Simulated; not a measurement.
# Monolayer Sn2SeS: what a tunnelling microscope would see, part 2 of 3

The task: relax monolayer Sn2SeS and compute the vacuum tail of its states by energy, as an STM tip samples it.

DFT PBE+D3(BJ), scalar-relativistic, plane waves, PAW. Earlier steps stand in the parts before.

### 3 The cell for the images

Clean surface before relaxation. Its planes from the bottom up:

| plane | atoms per cell | height over the lowest (Å) |
| --- | --- | --- |
| 1 | SnS | 0.00 |
| 2 | SnSe | 2.63 |

### 4 Relaxing the atoms

File input.yaml:

```yaml
crystal:
  lattice:
    - [4.1681130599, 0.0, 0.0]
    - [0.0, 4.3668698417, 0.0]
    - [0.0, 0.0, 22.8796059291]
  atoms:
    - { symbol: Sn, position: [0.0, 0.8724936038, 0.4370704649] }
    - { symbol: S, position: [0.5, 0.2771319091, 0.4503370766] }
    - { symbol: Se, position: [0.0, 0.7812381949, 0.5547217908] }
    - { symbol: Sn, position: [0.5, 0.3345721822, 0.5629295351] }
basis:
  ecutwfc: 420.0
  fft_grid_basis: typed
kpoints:
  mp_grid: { grid: [6, 6, 1] }
hamiltonian:
  xc: pbe
  dispersion: d3bj
  pseudopotentials: { kind: paw }
scf:
  occupations: { method: gaussian, width: 0.05 }
output:
  forces: true
  eigenvalues: true
efield:
  axis: 3
  dipole_correction: true
  ramp_width: 0.04
relax:
  adjacent_minimum: "off"
  f_tol: 0.04
  max_steps: 40
```

Run with:

```bash
$ dft run input.yaml --threads 1 --pin off --max-ram 2211MiB --backend cpu --events-out ev --progress --plain --runs-dir out
```

What it wrote:

```text
Warning: RAYON_NUM_THREADS=1 ignored (pool sized by the plan → 1); use --threads N
Engine: dft, aarch64-unknown-linux-gnu
Pseudopotentials: kind: paw
Pseudopotential: Sn, paw, valence charge 14, recommended cutoff 420 eV (normal), Sn.paw
Pseudopotential: S, paw, valence charge 6, recommended cutoff 420 eV (normal), S.paw
Pseudopotential: Se, paw, valence charge 16, recommended cutoff 420 eV (normal), Se.paw
Functional definition: PBE
  parameter kappa = 0.804
  parameter beta = 0.06672455060314922
  exchange = pbe_x(kappa = kappa, mu = beta*pi^2/3)
  correlation = pbe_c(beta = beta)
Crystal: 4 atoms, lattice volume = 416.446 Å³
Basis set: ecut = 420 eV, 8091 PW (Γ), exchange–correlation on 60×60×320 points (8 copies of the dense FFT grid, shifted against one another)
Bands: 30, of which v1, the nominal top of the filled ones, is band 25 counted from 1 (24 counted from 0)
Symmetry: 2 space group operations
Space group: Pm (ITA 6), of the structure as read, at distance tolerance 7.5e-5 Å
k-points: 16 of 36 (time reversal used)
Non-local potential: Sn, projectors of the file, l = 0: 2, l = 1: 2, l = 2: 2, l = 3: 2
Non-local potential: S, projectors of the file, l = 0: 2, l = 1: 2, l = 2: 2
Non-local potential: Se, projectors of the file, l = 0: 2, l = 1: 2, l = 2: 3, l = 3: 1
PAW form: soft (Blöchl's): semilocal exchange-correlation on the pseudo side does not see the compensation charge
PAW one-centre angular grid: Sn, 590 points (default); XC on 64 Gauss nodes
PAW one-centre angular grid: S, 110 points (default); XC on 64 Gauss nodes
PAW one-centre angular grid: Se, 590 points (default); XC on 64 Gauss nodes
Initial density: superposition of atomic densities (neutral atoms: chi_scale 0, normalization atom), corrected by the library's trained network
Initial wavefunctions: pseudopotential atomic-orbital guess
Functional: x = pbe(κ = 0.804, μ = 0.2195149727645171), c = pbe(β = 0.06672455060314922)
SCF iter   1: F=—  HF=-18422.071132 eV  |F-HF|=—  |Δ(HF+E_count)|=         —  Δρ=9.67e-4  dr2=9.65e-3  ethr=1.77e-3  p=-0.005 e·Å  D=-2.21e-3 V/Å  ΔV_dip=0.05 eV  dr2_dipole=4.12e-4  V_vac-E_F(+/−)=4.03/3.98 eV  ⟨swp⟩=7.5  Hψ=2335  notcnv=0
efield: sawtooth ramp at fractional position 0.9800 (placed from the atoms, in the widest stretch of the axis that holds none; the zero of the levels goes with the place), width 0.0400; the density the first Hamiltonian is built on has a dipole p = -0.005 e·Å; the dipole correction subtracts the counter field D = -2.21e-3 V/Å, which shifts the + side's vacuum level by +0.05 eV against the − side's; the planar-averaged density in the ramp window peaks in size at 4.3e-6 e/Å³
preconditioner: auto → Resta (q_TF=auto, 1.916 Å⁻¹)  ε∞=2.0  [insulator: Δε(μ)=1.539 eV  Ē_g=8.160 eV  σ=0.050 eV  W_gap=1.00  n_scr=48 (ndim 8)  ℏωp=8.1 eV  f_vac=0.700  D(μ)=0.00/eV (n_scr^D=0)  ε∞_Penn≈2.0  vacuum switching on, ρ_ref=4.8e-3 e/Å³]
SCF iter   2: F=—  HF=-18422.070729 eV  |F-HF|=—  |Δ(HF+E_count)|=   4.04e-4  Δρ=5.60e-4  dr2=5.94e-3  ethr=1.93e-5  p=-0.015 e·Å  D=-6.45e-3 V/Å  ΔV_dip=0.15 eV  dr2_dipole=1.20e-3  V_vac-E_F(+/−)=4.01/3.86 eV  ⟨swp⟩=2.1  Hψ=990  notcnv=0  defer=16
SCF iter   3: F=—  HF=-18422.070225 eV  |F-HF|=—  |Δ(HF+E_count)|=   5.04e-4  Δρ=3.10e-4  dr2=1.91e-3  ethr=1.19e-5  p=-0.002 e·Å  D=-9.21e-4 V/Å  ΔV_dip=0.02 eV  dr2_dipole=2.99e-4  V_vac-E_F(+/−)=3.93/3.91 eV  ⟨swp⟩=2.0  Hψ=567  notcnv=0  defer=16
SCF iter   4: F=—  HF=-18422.070195 eV  |F-HF|=—  |Δ(HF+E_count)|=   3.01e-5  Δρ=1.82e-4  dr2=2.75e-4  ethr=3.81e-6  p=-0.006 e·Å  D=-2.46e-3 V/Å  ΔV_dip=0.06 eV  dr2_dipole=7.10e-7  V_vac-E_F(+/−)=3.91/3.85 eV  ⟨swp⟩=2.0  Hψ=548  notcnv=0  defer=13
SCF iter   5: F=—  HF=-18422.070246 eV  |F-HF|=—  |Δ(HF+E_count)|=   5.16e-5  Δρ=8.00e-5  dr2=4.49e-5  ethr=5.50e-7  p=-0.005 e·Å  D=-2.06e-3 V/Å  ΔV_dip=0.05 eV  dr2_dipole=1.98e-8  V_vac-E_F(+/−)=3.88/3.83 eV  ⟨swp⟩=2.1  Hψ=585  notcnv=0  defer=14
SCF iter   6: F=-18422.070250 eV  HF=-18422.070250 eV  |F-HF|=1.63e-7  |Δ(HF+E_count)|=   4.02e-6  Δρ=2.63e-5  dr2=5.14e-6  ethr=8.00e-8  p=-0.005 e·Å  D=-1.97e-3 V/Å  ΔV_dip=0.05 eV  dr2_dipole=3.17e-9  V_vac-E_F(+/−)=3.87/3.82 eV  ⟨swp⟩=11.0  Hψ=2260  notcnv=0
SCF 1 converged in 6 iterations: F = -18422.070250 eV  dr2 = 5.14e-6
relax step   1: F+E_penalty+E_count = -18422.07025020 eV  Δ(F+E_penalty+E_count) = +0.000e0 eV  max|allowed force component| = 1.214e-2 eV/Å  Δτ_max = 0.0000 Å  (6 SCF iters, dr2 threshold 4.00e-5 eV, accepted)
Initial density: handed on by an earlier stage of this run
Initial wavefunctions: those handed on with the density
iter 1 solved again at ethr=1.02e-8 eV; its pass at ethr=3.10e-3 eV (dr2=5.12e-6 eV) is discarded
SCF iter   1: F=—  HF=-18422.070176 eV  |F-HF|=—  |Δ(HF+E_count)|=         —  Δρ=2.63e-5  dr2=5.11e-6  ethr=1.02e-8  p=-0.005 e·Å  D=-1.97e-3 V/Å  ΔV_dip=0.05 eV  dr2_dipole=3.61e-9  V_vac-E_F(+/−)=3.87/3.82 eV  ⟨swp⟩=1.0  Hψ=1344  notcnv=0
efield: sawtooth ramp at fractional position 0.9800 (handed on by an earlier solve), width 0.0400; the density the first Hamiltonian is built on has a dipole p = -0.005 e·Å; the dipole correction subtracts the counter field D = -1.97e-3 V/Å, which shifts the + side's vacuum level by +0.05 eV against the − side's; the planar-averaged density in the ramp window peaks in size at 3.9e-6 e/Å³
preconditioner: auto → Resta (q_TF=auto, 1.916 Å⁻¹)  ε∞=1.5  [insulator: Δε(μ)=1.551 eV  Ē_g=16.176 eV  σ=0.050 eV  W_gap=1.00  n_scr=48 (ndim 8)  ℏωp=11.5 eV  f_vac=0.701  D(μ)=0.00/eV (n_scr^D=0)  ε∞_Penn≈1.5  vacuum switching on, ρ_ref=1.9e-2 e/Å³]
SCF iter   2: F=—  HF=-18422.070251 eV  |F-HF|=—  |Δ(HF+E_count)|=   7.51e-5  Δρ=1.23e-5  dr2=1.00e-6  ethr=1.02e-8  p=-0.004 e·Å  D=-1.95e-3 V/Å  ΔV_dip=0.04 eV  dr2_dipole=1.26e-9  V_vac-E_F(+/−)=3.87/3.82 eV  ⟨swp⟩=3.0  Hψ=784  notcnv=0
SCF iter   3: F=—  HF=-18422.070252 eV  |F-HF|=—  |Δ(HF+E_count)|=   5.43e-7  Δρ=6.77e-6  dr2=3.20e-7  ethr=2.01e-9  p=-0.005 e·Å  D=-1.96e-3 V/Å  ΔV_dip=0.04 eV  dr2_dipole=4.62e-9  V_vac-E_F(+/−)=3.87/3.82 eV  ⟨swp⟩=2.0  Hψ=572  notcnv=0
SCF iter   4: F=—  HF=-18422.070252 eV  |F-HF|=—  |Δ(HF+E_count)|=   4.04e-7  Δρ=2.00e-6  dr2=1.65e-7  ethr=6.40e-10  p=-0.004 e·Å  D=-1.93e-3 V/Å  ΔV_dip=0.04 eV  dr2_dipole=4.36e-8  V_vac-E_F(+/−)=3.87/3.82 eV  ⟨swp⟩=2.0  Hψ=592  notcnv=0
SCF iter   5: F=-18422.070252 eV  HF=-18422.070252 eV  |F-HF|=1.83e-8  |Δ(HF+E_count)|=   2.02e-8  Δρ=9.59e-7  dr2=2.01e-8  ethr=2.00e-10  p=-0.005 e·Å  D=-1.96e-3 V/Å  ΔV_dip=0.04 eV  dr2_dipole=4.94e-9  V_vac-E_F(+/−)=3.87/3.82 eV  ⟨swp⟩=6.3  Hψ=1655  notcnv=0
SCF 2 converged in 5 iterations: F = -18422.070252 eV  dr2 = 2.01e-8
relax step   2: F+E_penalty+E_count = -18422.07025195 eV  Δ(F+E_penalty+E_count) = -1.745e-6 eV  max|allowed force component| = 1.158e-2 eV/Å  Δτ_max = 0.0000 Å  (5 SCF iters, accepted)
SCF converged after 5 iterations
Free energy (F): -18422.070252 eV
Harris-Foulkes:  -18422.070252 eV  (|F-HF|=1.83e-8)
Internal energy: -18422.070252 eV  (E = F + TS)
E sigma→0 (E₀):  -18422.070252 eV
Fermi energy:    -0.677128 eV
Dipole field:    D = -0.001890 V/Å  (p = -0.004350 e·Å, saw-weighted, corrected)
Work function:   Φ+ = 3.8654 eV   Φ− = 3.8221 eV
Levels:          The Fermi level and band energies are counted from a zero that moves with the ramp; work functions are not
--- Per-component energies (eV) ---
  E_band       = -1059.108114
  E_kinetic    = 594.281413
  E_local      = -34045.397072  (includes V_loc(G=0)·N_el)
  E_nonlocal   = -632.890228
  E_hartree    = 16944.257444
  E_xc         = -966.802285
  E_vxc        = -377.206159  (∫ρ·V_xc dr)
  E_paw        = -10778.028541  (= ΣΔE_a)
  E_vpaw       = -486.441833  (= ΣTr[D̂ρ^β])
  E_aug_tail   = -0.000579  (compensation charges beyond the density's cutoff)
  E_efield     = 0.000004  (sawtooth field / dipole correction)
  E_vefield    = 0.024988  (∫n·V_field dr)
  E_ewald      = 10463.430045
  E_disp       = -0.920453  (pairwise vdW)
  E_smearing   = -0.000000  (= −TS)
  E_closure    = -0.000000  (closes the sum)
  Σ components = -18422.070252   (vs F -18422.070252, Δ=0.00e0)
--- Forces (eV/Å), atoms counted from 1 ---
  atom   1  Sn    -0.00000000    -0.00073728     0.00478220
  atom   2  S      0.00000000    -0.00020409    -0.00089688
  atom   3  Se     0.00000000     0.00792468     0.00767602
  atom   4  Sn    -0.00000000    -0.00698616    -0.01158659
  max |Σ_I F_I| component: 2.53e-5 eV/Å
--- Band table (eV; the first three rows and the last of 16) ---
  k-point 0: bands = ["-48.3913", "-48.3910", "-48.3747", "-48.3620", "-48.3590", "-22.4914", "-22.4806", "-22.4579", "-22.4273", "-22.4233", "-22.3832", "-22.3748", "-22.3526", "-22.3247", "-22.3182", "-14.6019", "-13.3349", "-7.6757", "-6.0123", "-4.9161", "-4.3851", "-4.3430", "-3.0389", "-3.0267", "-1.5819", "0.2038", "1.7955", "2.4452", "2.7451", "3.0470"]
  k-point 1: bands = ["-48.3913", "-48.3910", "-48.3747", "-48.3620", "-48.3590", "-22.4905", "-22.4816", "-22.4559", "-22.4275", "-22.4236", "-22.3822", "-22.3761", "-22.3508", "-22.3248", "-22.3189", "-14.4841", "-13.3488", "-7.9826", "-6.6161", "-4.7415", "-4.1804", "-4.0106", "-2.9457", "-2.4582", "-1.7716", "0.4131", "1.4264", "2.2374", "2.3509", "2.7189"]
  k-point 2: bands = ["-48.3913", "-48.3910", "-48.3746", "-48.3620", "-48.3590", "-22.4887", "-22.4837", "-22.4518", "-22.4277", "-22.4242", "-22.3806", "-22.3787", "-22.3469", "-22.3248", "-22.3201", "-14.1686", "-13.4559", "-8.3895", "-7.5787", "-4.2975", "-3.7627", "-3.3978", "-2.7969", "-2.1949", "-1.4532", "0.2102", "1.0021", "1.4083", "1.5503", "2.3019"]
  k-point 15: bands = ["-48.3913", "-48.3909", "-48.3746", "-48.3621", "-48.3589", "-22.5005", "-22.4724", "-22.4506", "-22.4345", "-22.4213", "-22.3937", "-22.3626", "-22.3419", "-22.3298", "-22.3173", "-13.4671", "-13.3306", "-7.6711", "-7.4464", "-5.7685", "-5.6487", "-4.5285", "-4.5279", "-3.0409", "-2.7514", "1.9490", "2.2256", "3.0662", "3.1915", "3.7316"]
--- Relaxed structure (2 steps of the walk, 2 accepted, 0 SCFs on fresh bases) ---
  F+E_penalty+E_count = -18422.07025195 eV   max|allowed force component| = 1.158e-2 eV/Å
  atoms:
    - { symbol: Sn, position: [0.0, 0.8724936037999999, 0.4370704649] }
    - { symbol: S, position: [0.49999999999999994, 0.2771319091, 0.45033707659999994] }
    - { symbol: Se, position: [0.0, 0.7812381948999999, 0.5547217908] }
    - { symbol: Sn, position: [0.49999999999999994, 0.33457218219999996, 0.5629295351] }
```

Wall time 61 s (1 thread of Arm Neoverse N1, shared host); peak memory 0.57 GiB.

Relaxation path:

```csv
step,E - E(step 1) (eV/cell),largest force component (eV/Å)
1,0.0000,0.0121
2,0.0000,0.0116
```

Step 1 is the start.

Read from this run: gap on the mesh 1.55 eV.

(Part 2 of 3 ends here.)
